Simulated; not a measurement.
# The molybdenum atom (septet): density functionals in def2-QZVPP, part 2 of 2

Earlier steps stand in the parts before.

## 11. r2SCAN0 (unrestricted)

Contents of in.yaml:

```yaml
crystal:
  periodic: [false, false, false]
  atoms:
    - {symbol: Mo, position_ang: [0.000000, 0.000000, 0.000000]}
basis:
  gaussian: {orbitals: "def2-QZVPP.json"}
magnetization: {spin_polarized: true, initial_magnetization: 6}
hamiltonian: {xc: {name: r2SCAN0}}
```

On the command line:

```sh
dft run in.yaml --threads 1 --pin off --events-out ev --progress --plain --max-ram 2611MiB
```

Log, cut to the lines that bear on the results:

```text
Functional definition: r2SCAN0
  name "r2SCAN0"
  cite "Bursch, Neugebauer, Ehlert & Grimme, J. Chem. Phys. 156, 134105 (2022) doi:10.1063/5.0086040"
  cite "Furness, Kaplan, Ning, Perdew & Sun, J. Phys. Chem. Lett. 11, 8208 (2020) doi:10.1021/acs.jpclett.0c02405"
  cite "Furness, Kaplan, Ning, Perdew & Sun, J. Phys. Chem. Lett. 11, 9248 (2020) doi:10.1021/acs.jpclett.0c03077"
  parent r2scan
[...]
446 factors; their error is unknown
[...]
mean field -1853.60747538 eV, -68.1188182998 hartree, gradient 3.8e-6 eV, S^2 12.001199; 0 other end points of the search recorded, 0 dependent functions left out
reference -1853.60748996 eV, -68.1188188356 hartree; 10, 4 occupied and 71, 77 virtual orbitals, 446 factors
Total energy: -1853.60748996 eV, -68.1188188356 hartree
```

It took 2.3 s on 1 thread of Intel Xeon, shared host.

From the report: ⟨S²⟩ of the determinant 12.001 (pure septet: 12.00).

## 12. BHLYP (unrestricted)

Edit in.yaml of step 11 so:

```diff
@@ -7,2 +7,2 @@
 magnetization: {spin_polarized: true, initial_magnetization: 6}
-hamiltonian: {xc: {name: r2SCAN0}}
+hamiltonian: {xc: {name: BHLYP}}
```

The command is unchanged.

Log:

```text
Functional definition: BHLYP
  name "BHLYP"
  cite "Becke, J. Chem. Phys. 98, 1372 (1993) doi:10.1063/1.464304"
  cite "Becke, Phys. Rev. A 38, 3098 (1988) doi:10.1103/PhysRevA.38.3098"
  cite "Lee, Yang & Parr, Phys. Rev. B 37, 785 (1988) doi:10.1103/PhysRevB.37.785"
  parameter a = 0.5
  exchange = (1 - a)*b88_x + a*exact_x
  correlation = lyp_c
499 factors; their error is unknown
mean field evaluation 1: about -1849.3023 eV, gradient 1.7e1 eV
mean field evaluation 2: about -1849.8123 eV, gradient 1.4e1 eV
mean field evaluation 4: about -1850.4946 eV, gradient 4.4e-2 eV
mean field evaluation 8: about -1850.5472 eV, gradient 1.2e-3 eV
mean field -1850.54718259 eV, -68.0063546141 hartree, gradient 1.6e-5 eV, S^2 12.000310; 0 other end points of the search recorded, 0 dependent functions left out
reference -1850.54730238 eV, -68.0063590165 hartree; 10, 4 occupied and 71, 77 virtual orbitals, 499 factors
Total energy: -1850.54730238 eV, -68.0063590165 hartree
```

It took 1.8 s on 1 thread of Intel Xeon, shared host.

From the report: ⟨S²⟩ of the determinant 12.000 (pure septet: 12.00).

## 13. CAM-B3LYP (unrestricted)

Edit in.yaml of step 12 so:

```diff
@@ -7,2 +7,2 @@
 magnetization: {spin_polarized: true, initial_magnetization: 6}
-hamiltonian: {xc: {name: BHLYP}}
+hamiltonian: {xc: {name: CAM-B3LYP}}
```

Same command.

Log, cut to the lines that bear on the results:

```text
Functional definition: CAM-B3LYP
  name "CAM-B3LYP"
  cite "Yanai, Tew & Handy, Chem. Phys. Lett. 393, 51 (2004) doi:10.1016/j.cplett.2004.06.011"
  cite "Iikura, Tsuneda, Yanai & Hirao, J. Chem. Phys. 115, 3540 (2001) doi:10.1063/1.1383587"
  cite "Becke, Phys. Rev. A 38, 3098 (1988) doi:10.1103/PhysRevA.38.3098"
  cite "Lee, Yang & Parr, Phys. Rev. B 37, 785 (1988) doi:10.1103/PhysRevB.37.785"
  cite "Vosko, Wilk & Nusair, Can. J. Phys. 58, 1200 (1980) doi:10.1139/p80-159"
[...]
  # Exact exchange under (alpha + beta erf(omega r))/r, Becke's under what is left of 1/r.
[...]
407 factors; their error is unknown
96 factors; integrals over basis functions are off by at most 1.3e-4 eV
[...]
mean field -1851.76137276 eV, -68.0509752802 hartree, gradient 9.5e-6 eV, S^2 12.000257; 0 other end points of the search recorded, 0 dependent functions left out
reference -1851.76145804 eV, -68.0509784140 hartree; 10, 4 occupied and 71, 77 virtual orbitals, 407 factors
Total energy: -1851.76145804 eV, -68.0509784140 hartree
```

It took 2 s on 1 thread of Intel Xeon, shared host.

From the report: ⟨S²⟩ of the determinant 12.000 (pure septet: 12.00).

## 14. wB97X-V (unrestricted)

Edit in.yaml of step 13 so:

```diff
@@ -7,2 +7,2 @@
 magnetization: {spin_polarized: true, initial_magnetization: 6}
-hamiltonian: {xc: {name: CAM-B3LYP}}
+hamiltonian: {xc: {name: wB97X-V}}
```

Launched as before.

Log, cut to the lines that bear on the results:

```text
Functional definition: wB97X-V
  name "wB97X-V"
  cite "Mardirossian & Head-Gordon, Phys. Chem. Chem. Phys. 16, 9904 (2014) doi:10.1039/C3CP54374A"
  cite "Becke, J. Chem. Phys. 107, 8554 (1997) doi:10.1063/1.475007"
  cite "Vydrov & Van Voorhis, J. Chem. Phys. 133, 244103 (2010) doi:10.1063/1.3521275"
[...]
      + integral(e_c_pw_opposite_spin*poly(b97_u_opposite, cos0, cos1)) + vv10(b, c)
397 factors; their error is unknown
94 factors; integrals over basis functions are off by at most 6.1e-5 eV
[...]
mean field -1851.58147107 eV, -68.0443640147 hartree, gradient 1.6e-5 eV, S^2 12.000838; 0 other end points of the search recorded, 0 dependent functions left out
reference -1851.58147351 eV, -68.0443641046 hartree; 10, 4 occupied and 71, 77 virtual orbitals, 397 factors
Total energy: -1851.58147351 eV, -68.0443641046 hartree
```

Run time: 4.3 s. Hardware: 1 thread of Intel Xeon, shared host.

From the report: ⟨S²⟩ of the determinant 12.001 (pure septet: 12.00).

## 15. wB97M-V (unrestricted)

Edit in.yaml of step 14 so:

```diff
@@ -7,2 +7,3 @@
 magnetization: {spin_polarized: true, initial_magnetization: 6}
-hamiltonian: {xc: {name: wB97X-V}}
+hamiltonian: {xc: {name: wB97M-V}}
+output: {orbitals: {seedname: orbitals}}
```

Same command.

Log, cut to the lines that bear on the results:

```text
Functional definition: wB97M-V
  name "wB97M-V"
  cite "Mardirossian & Head-Gordon, J. Chem. Phys. 144, 214110 (2016) doi:10.1063/1.4952647"
  cite "Becke, J. Chem. Phys. 107, 8554 (1997) doi:10.1063/1.475007"
  cite "Vydrov & Van Voorhis, J. Chem. Phys. 133, 244103 (2010) doi:10.1063/1.3521275"
  # Of w^i u^j: cxij and so on, Table III.
[...]
  gx(w, u) = 1 - cx + cx01*u + cx10*w
  gss(w, u) = css00 + css04*u^4 + css10*w + css20*w^2 + css43*w^4*u^3
  gos(w, u) = cos00 + cos10*w + (cos20 + cos21*u)*w^2 + (cos60 + cos61*u)*w^6
[...]
      + integral(e_c_pw_mod_opposite_spin*gos(b97_w_opposite, b97_u_opposite)) + vv10(b, c)
392 factors; their error is unknown
94 factors; integrals over basis functions are off by at most 6.1e-5 eV
[...]
mean field -1850.80475063 eV, -68.0158200650 hartree, gradient 1.5e-5 eV, S^2 12.001207; 0 other end points of the search recorded, 0 dependent functions left out
reference -1850.80478474 eV, -68.0158213185 hartree; 10, 4 occupied and 71, 77 virtual orbitals, 392 factors
Total energy: -1850.80478474 eV, -68.0158213185 hartree
```

Wall time 4.8 s (1 thread of Intel Xeon, shared host).

From the report: ⟨S²⟩ of the determinant 12.001 (pure septet: 12.00).

## 16. HSE06 (unrestricted)

Edit in.yaml of step 15 so:

```diff
@@ -7,3 +7,2 @@
 magnetization: {spin_polarized: true, initial_magnetization: 6}
-hamiltonian: {xc: {name: wB97M-V}}
-output: {orbitals: {seedname: orbitals}}
+hamiltonian: {xc: {name: HSE06}}
```

Launched as before.

Log, cut to the lines that bear on the results:

```text
Functional definition: HSE06
  name "HSE06"
  cite "Heyd, Scuseria & Ernzerhof, J. Chem. Phys. 118, 8207 (2003) doi:10.1063/1.1564060"
  cite "Krukau, Vydrov, Izmaylov & Scuseria, J. Chem. Phys. 125, 224106 (2006) doi:10.1063/1.2404663"
  cite "Heyd & Scuseria, J. Chem. Phys. 120, 7274 (2004) doi:10.1063/1.1668634"
  cite "Ernzerhof & Perdew, J. Chem. Phys. 109, 3313 (1998) doi:10.1063/1.476928"
  cite "Perdew, Burke & Ernzerhof, Phys. Rev. Lett. 77, 3865 (1996) doi:10.1103/PhysRevLett.77.3865"
  parent pbe
[...]
  # The whole range is PBE's own exchange, as in plane waves. The composition of these papers is wPBEh.
[...]
446 factors; their error is unknown
36 factors; integrals over basis functions are off by at most 2.6e-4 eV
[...]
mean field -1853.25446552 eV, -68.1058454268 hartree, gradient 4.1e-5 eV, S^2 12.000629; 0 other end points of the search recorded, 0 dependent functions left out
reference -1853.25450460 eV, -68.1058468631 hartree; 10, 4 occupied and 71, 77 virtual orbitals, 446 factors
Total energy: -1853.25450460 eV, -68.1058468631 hartree
```

It took 1.9 s on 1 thread of Intel Xeon, shared host.

From the report: ⟨S²⟩ of the determinant 12.001 (pure septet: 12.00).

## 17. B2PLYP (unrestricted)

Edit in.yaml of step 16 so:

```diff
@@ -7,2 +7,3 @@
 magnetization: {spin_polarized: true, initial_magnetization: 6}
-hamiltonian: {xc: {name: HSE06}}
+hamiltonian: {xc: {name: B2PLYP}}
+correlation: {electrons: outside_noble_gas}
```

Launched as before.

Log, cut to the lines that bear on the results:

```text
Functional definition: B2PLYP
  name "B2PLYP"
  cite "Grimme, J. Chem. Phys. 124, 034108 (2006) doi:10.1063/1.2148954"
  cite "Becke, Phys. Rev. A 38, 3098 (1988) doi:10.1103/PhysRevA.38.3098"
  cite "Lee, Yang & Parr, Phys. Rev. B 37, 785 (1988) doi:10.1103/PhysRevB.37.785"
[...]
544 factors; integrals over basis functions are off by at most 1.5e-4 eV
[...]
mean field -1847.65195996 eV, -67.8999571450 hartree, gradient 2.6e-6 eV, S^2 12.000591; 0 other end points of the search recorded, 0 dependent functions left out
4 core orbitals not correlated: weight in the atoms' cores, before any rotation towards them, 1.000 or more for the frozen orbitals, at most 0.000 for the correlated occupied ones
reference -1847.65207280 eV, -67.8999612919 hartree; 6, 0 occupied and 71, 77 virtual orbitals, 544 factors
second order -2.69753670 eV of doubles, -0.00000000 eV of singles
Total energy: -1848.38040771 eV, -67.9267271062 hartree
```

Run time: 2.7 s. Hardware: 1 thread of Intel Xeon, shared host.

From the report: ⟨S²⟩ of the determinant 12.001 (pure septet: 12.00).

## 18. PBE-QIDH (unrestricted)

Edit in.yaml of step 17 so:

```diff
@@ -7,3 +7,3 @@
 magnetization: {spin_polarized: true, initial_magnetization: 6}
-hamiltonian: {xc: {name: B2PLYP}}
+hamiltonian: {xc: {name: PBE-QIDH}}
 correlation: {electrons: outside_noble_gas}
```

Launched as before.

Log, cut to the lines that bear on the results:

```text
Functional definition: PBE-QIDH
  name "PBE-QIDH"
  cite "Brémond, Sancho-García, Pérez-Jiménez & Adamo, J. Chem. Phys. 141, 031101 (2014) doi:10.1063/1.4890314"
  cite "Perdew, Burke & Ernzerhof, Phys. Rev. Lett. 77, 3865 (1996) doi:10.1103/PhysRevLett.77.3865"
[...]
544 factors; integrals over basis functions are off by at most 1.5e-4 eV
[...]
mean field -1847.97943630 eV, -67.9119916785 hartree, gradient 5.0e-7 eV, S^2 12.001605; 0 other end points of the search recorded, 0 dependent functions left out
4 core orbitals not correlated: weight in the atoms' cores, before any rotation towards them, 1.000 or more for the frozen orbitals, at most 0.000 for the correlated occupied ones
reference -1847.97944813 eV, -67.9119921133 hartree; 6, 0 occupied and 71, 77 virtual orbitals, 544 factors
second order -2.51040334 eV of doubles, -0.00000000 eV of singles
Total energy: -1848.81624924 eV, -67.9427439870 hartree
```

It took 2.3 s on 1 thread of Intel Xeon, shared host.

From the report: ⟨S²⟩ of the determinant 12.002 (pure septet: 12.00).

## 19. Side by side

```csv
functional,energy (eV),⟨S²⟩,time
SPW92,-1848.8919,12.000,1.1 s
PBE,-1853.8258,12.000,1.7 s
BLYP,-1852.2730,12.000,1.6 s
revPBE,-1854.9163,12.000,1.5 s
r2SCAN,-1854.5988,12.001,2.3 s
B97M-V,-1853.7611,12.000,4 s
PBE0,-1853.2684,12.001,1.3 s
B3LYP,-1853.7949,12.000,1.8 s
r2SCANh,-1854.1985,12.001,2.4 s
r2SCAN0,-1853.6075,12.001,2.3 s
BHLYP,-1850.5473,12.000,1.8 s
CAM-B3LYP,-1851.7615,12.000,2 s
wB97X-V,-1851.5815,12.001,4.3 s
wB97M-V,-1850.8048,12.001,4.8 s
HSE06,-1853.2545,12.001,1.9 s
B2PLYP,-1848.3804,12.001,2.7 s
PBE-QIDH,-1848.8162,12.002,2.3 s
```

Orbital levels of the runs that wrote orbitals: PBE HOMO -4.52, LUMO -1.67 eV; PBE0 HOMO -5.23, LUMO -0.95 eV; wB97M-V HOMO -6.91, LUMO 0.18 eV.

## 20. Results

This closing draws on all 2 parts.

| quantity | value |
| --- | --- |
| spread of total energies | 6.5 eV |
| quickest, slowest | SPW92 1.1 s, wB97M-V 4.8 s |

In words: Total energies of different functionals can't be ranked; only differences within one functional count. These atomic energies are the zero for atomisation energies at the same level.
